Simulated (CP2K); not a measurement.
# SeO2 (selenium dioxide): BLYP-D3(BJ)/DZVP-MOLOPT-SR-GTH (core potential)

What is the vertical ionisation energy of SeO2 (selenium dioxide) at BLYP-D3(BJ)/DZVP-MOLOPT-SR-GTH (core potential)? 

The results are computed with CP2K 2026.2.

1 further run of the same task is left out (set aside as unsound or not needed).

**Measured values to compare with.**

NIST CCCBDB quotes, for the gas: dipole moment 2.62 D.

How close the calculation comes is told below.

## 1. The structure to begin with

The species is SeO2 (3 atoms), meant as a singlet with charge 0. As SMILES, `O=[Se]=O`. The coordinates come from a PBE0-D4/def2-TZVP relaxation.

Bond lengths: O1–Se2 1.599 Å, Se2–O3 1.599 Å. Angles: O1–Se2–O3 113.8°.

## 2. A single-point energy at BLYP-D3(BJ)/DZVP-MOLOPT-SR-GTH (core potential)

The input, molecule.xyz:

```xyz
3

O      0.450000    -1.291360     0.094840
Se    -0.515880    -0.067700    -0.261270
O      0.065880     1.359070     0.166440
```

The input, job.inp:

```
&FORCE_EVAL
   METHOD QUICKSTEP
   &DFT
      BASIS_SET_FILE_NAME BASIS_MOLOPT
      POTENTIAL_FILE_NAME GTH_POTENTIALS
      &QS
         METHOD GPW
         EPS_DEFAULT 1.0E-10
      &END QS
      &MGRID
         CUTOFF 400
         REL_CUTOFF 50
         NGRIDS 4
      &END MGRID
      &POISSON
         PERIODIC NONE
         POISSON_SOLVER MULTIPOLE
      &END POISSON
      &SCF
         SCF_GUESS ATOMIC
         EPS_SCF 1.0E-06
         MAX_SCF 100
         ADDED_MOS 5
         &DIAGONALIZATION
            ALGORITHM STANDARD
         &END DIAGONALIZATION
         &MIXING
            METHOD PULAY_MIXING
            ALPHA 0.2
            NBUFFER 4
         &END MIXING
      &END SCF
      &XC
         &XC_FUNCTIONAL BLYP
         &END XC_FUNCTIONAL
         &VDW_POTENTIAL
            POTENTIAL_TYPE PAIR_POTENTIAL
            &PAIR_POTENTIAL
               TYPE DFTD3(BJ)
               PARAMETER_FILE_NAME dftd3.dat
               REFERENCE_FUNCTIONAL BLYP
               R_CUTOFF 15
            &END PAIR_POTENTIAL
         &END VDW_POTENTIAL
      &END XC
      &PRINT
         &MOMENTS
            PERIODIC F
            REFERENCE COM
            MAX_MOMENT 1
         &END MOMENTS
         &MO ON
            ENERGIES T
            OCCUPATION_NUMBERS T
            NDIGITS 6
            &EACH
               QS_SCF 0
            &END EACH
            ADD_LAST NUMERIC
         &END MO
         &HIRSHFELD OFF
         &END HIRSHFELD
      &END PRINT
   &END DFT
   &SUBSYS
      &CELL
         ABC 8 9.7 7.4
         PERIODIC NONE
      &END CELL
      &TOPOLOGY
         COORD_FILE_NAME molecule.xyz
         COORD_FILE_FORMAT XYZ
         &CENTER_COORDINATES
         &END CENTER_COORDINATES
      &END TOPOLOGY
      &KIND O
         BASIS_SET DZVP-MOLOPT-SR-GTH-q6
         POTENTIAL GTH-BLYP-q6
      &END KIND
      &KIND Se
         BASIS_SET DZVP-MOLOPT-SR-GTH-q6
         POTENTIAL GTH-BLYP-q6
      &END KIND
   &END SUBSYS
&END FORCE_EVAL

&GLOBAL
   PROJECT_NAME job
   RUN_TYPE ENERGY
   PRINT_LEVEL MEDIUM
&END GLOBAL
```

Launch:

```bash
$ OMP_NUM_THREADS=1 cp2k.psmp job.inp > job.out
```

Output:

```text
CP2K| version string:                                       CP2K version 2026.2
[...]
 GLOBAL| Method name                                                        CP2K
[...]
 GLOBAL| Run type                                                         ENERGY
[...]
 DFT| Spin restricted Kohn-Sham (RKS) calculation                            RKS
 DFT| Multiplicity                                                             1
[...]
 DFT| Charge                                                                   0
[...]
 FUNCTIONAL| BECKE88:
 FUNCTIONAL| LYP:
[...]
 QS| Method:                                                                 GPW
[...]
 QS| Density cutoff [a.u.]:                                                200.0
[...]
 QS| Relative density cutoff [a.u.]:                                        25.0
[...]
                             - Atoms:                                          3
[...]
                             - Spherical basis functions:                     39
[...]
 Number of electrons:                                                         18
[...]
     1 NoMix/Diag. 0.20E+00    0.4     0.85233322       -41.3785430319 -4.14E+01
[...]
    23 Pulay/Diag. 0.20E+00    0.5     0.00000080       -41.3312084498  6.11E-07
  *** SCF run converged in    23 steps ***
[...]
  Overlap energy of the core charge distribution:               0.00000212719606
  Self energy of the core charge distribution:               -103.35191013007680
  Core Hamiltonian energy:                                     28.11682023290370
  Hartree energy:                                              42.85690938608178
  Exchange-correlation energy:                                 -8.94964363222654
  Dispersion energy:                                           -0.00338643371495
  Total energy:                                               -41.33120844983675
[...]
                     Mulliken Population Analysis
 #  Atom  Element  Kind  Atomic population                           Net charge
       1     O        1          6.331297                             -0.331297
       2     Se       2          5.337486                              0.662514
       3     O        1          6.331217                             -0.331217
 # Total charge                             18.000000                 -0.000000
[...]
  Dipole moment [Debye]
    X= -0.2406281E+01 Y= -0.3187248E+00 Z= -0.1225778E+01  Total=      2.7192470
 ENERGY| Total FORCE_EVAL ( QS ) energy [hartree]            -41.331208449836751
[...]
```

Wall time 11 s (1 thread of Arm Neoverse V2, shared host); peak memory 0.7 GiB.

## 3. The doublet cation at the same level

The input, run.inp:

```
&global
  project_name run
  run_type ENERGY
  print_level MEDIUM
&end global

&force_eval
  method Quickstep
  &dft
    basis_set_file_name BASIS_MOLOPT
    potential_file_name GTH_POTENTIALS
    charge 1
    multiplicity 2
    spin_polarized T
    # Quickstep
    &qs
      method GPW
      eps_default 1.0E-10
    &end qs
    &mgrid
      cutoff 400
      rel_cutoff 50
      ngrids 4
    &end mgrid
    # isolated system
    &poisson
      periodic NONE
      poisson_solver MULTIPOLE
    &end poisson
    &scf
      scf_guess ATOMIC
      eps_scf 1.0E-06
      max_scf 50
      &ot
        minimizer DIIS
        preconditioner FULL_ALL
      &end ot
      &outer_scf
        eps_scf 1.0E-06
        max_scf 8
      &end outer_scf
    &end scf
    # exchange and correlation
    &xc
      &xc_functional BLYP
      &end xc_functional
      &vdw_potential
        potential_type PAIR_POTENTIAL
        &pair_potential
          type DFTD3(BJ)
          parameter_file_name dftd3.dat
          reference_functional BLYP
          r_cutoff 15
        &end pair_potential
      &end vdw_potential
    &end xc
    # extra output
    &print
      &moments
        periodic F
        reference COM
        max_moment 1
      &end moments
      &mo_cubes
        nlumo 1
        nhomo -1
        write_cube F
      &end mo_cubes
      &hirshfeld OFF
      &end hirshfeld
    &end print
  &end dft
  # structure
  &subsys
    &cell
      abc 8 9.7 7.4
      periodic NONE
    &end cell
    &coord
      O      0.450000    -1.291360     0.094840
      Se    -0.515880    -0.067700    -0.261270
      O      0.065880     1.359070     0.166440
    &end coord
    &topology
      &center_coordinates
      &end center_coordinates
    &end topology
    &kind O
      basis_set DZVP-MOLOPT-SR-GTH-q6
      potential GTH-BLYP-q6
    &end kind
    &kind Se
      basis_set DZVP-MOLOPT-SR-GTH-q6
      potential GTH-BLYP-q6
    &end kind
  &end subsys
&end force_eval
```

Launch:

```bash
$ OMP_NUM_THREADS=1 cp2k.psmp run.inp > run.out
```

Output:

```text
CP2K| version string:                                       CP2K version 2026.2
[...]
 GLOBAL| Method name                                                        CP2K
[...]
 GLOBAL| Run type                                                         ENERGY
[...]
 DFT| Spin unrestricted (spin-polarized) Kohn-Sham calculation               UKS
 DFT| Multiplicity                                                             2
[...]
 DFT| Charge                                                                   1
[...]
 FUNCTIONAL| BECKE88:
 FUNCTIONAL| LYP:
[...]
 QS| Method:                                                                 GPW
[...]
 QS| Density cutoff [a.u.]:                                                200.0
[...]
 QS| Relative density cutoff [a.u.]:                                        25.0
[...]
                             - Atoms:                                          3
[...]
                             - Spherical basis functions:                     39
[...]
 Number of electrons:                                                          9
[...]
     1 OT DIIS     0.15E+00    0.8     0.16750768       -39.1967760040 -3.92E+01
[...]
    20 OT DIIS     0.15E+00    0.8     0.00000034       -40.9084602491 -2.10E-09
  *** SCF run converged in    20 steps ***
[...]
  Overlap energy of the core charge distribution:               0.00000212719606
  Self energy of the core charge distribution:               -103.35191013007680
  Core Hamiltonian energy:                                     27.68379033239736
  Hartree energy:                                              43.34118222596912
  Exchange-correlation energy:                                 -8.57813837086005
  Dispersion energy:                                           -0.00338643371495
  Total energy:                                               -40.90846024908927
[...]
                     Mulliken Population Analysis
 #  Atom  Element  Kind  Atomic population (alpha,beta) Net charge  Spin moment
       1     O        1         3.276905     2.712980     0.010114     0.563925
       2     Se       2         2.448697     2.570620     0.980684    -0.121923
       3     O        1         3.274398     2.716400     0.009202     0.557998
 # Total charge and spin        9.000000     8.000000     1.000000     1.000000
[...]
  Dipole moment [Debye]
    X= -0.1454177E+01 Y= -0.2028914E+00 Z= -0.7433874E+00  Total=      1.6457278
[...]
 HOMO - LUMO gap [eV] :    0.208618
 ENERGY| Total FORCE_EVAL ( QS ) energy [hartree]            -40.908460249089266
[...]
```

It took 3.1 min on 1 thread of Arm Neoverse V2, shared host; peak memory 0.66 GiB.

## 4. Results

Level: BLYP-D3(BJ)/DZVP-MOLOPT-SR-GTH (core potential).

| quantity | value |
| --- | --- |
| singlet SeO2: total energy | -41.33121 Eh |
| singlet SeO2: dipole moment | 2.72 D |
| singlet SeO2: HOMO energy | -7.35 eV |
| singlet SeO2: LUMO energy | -4.52 eV |
| singlet SeO2: HOMO–LUMO gap | 2.83 eV |
| singlet SeO2: dispersion energy | -8.89 kJ/mol |
| doublet cation: total energy | -40.90846 Eh |
| doublet cation: HOMO energy (highest over α and β) | -15.65 eV |
| doublet cation: LUMO energy (lowest over α and β) | -15.44 eV |
| doublet cation: dispersion energy | -8.89 kJ/mol |
| doublet cation: ⟨S²⟩ | 0.764 |
| vertical ionisation energy (to the doublet cation) | 11.504 eV |

Removing an electron at fixed nuclei costs 11.50 eV (265 kcal/mol). −ε(HOMO) before ionisation, 7.35 eV, is 4.15 eV below this ionisation energy. At BLYP-D3(BJ)/DZVP-MOLOPT-SR-GTH: The measured dipole moment is 2.62 D (NIST CCCBDB); the computed value is 0.10 D (4 %) too high.
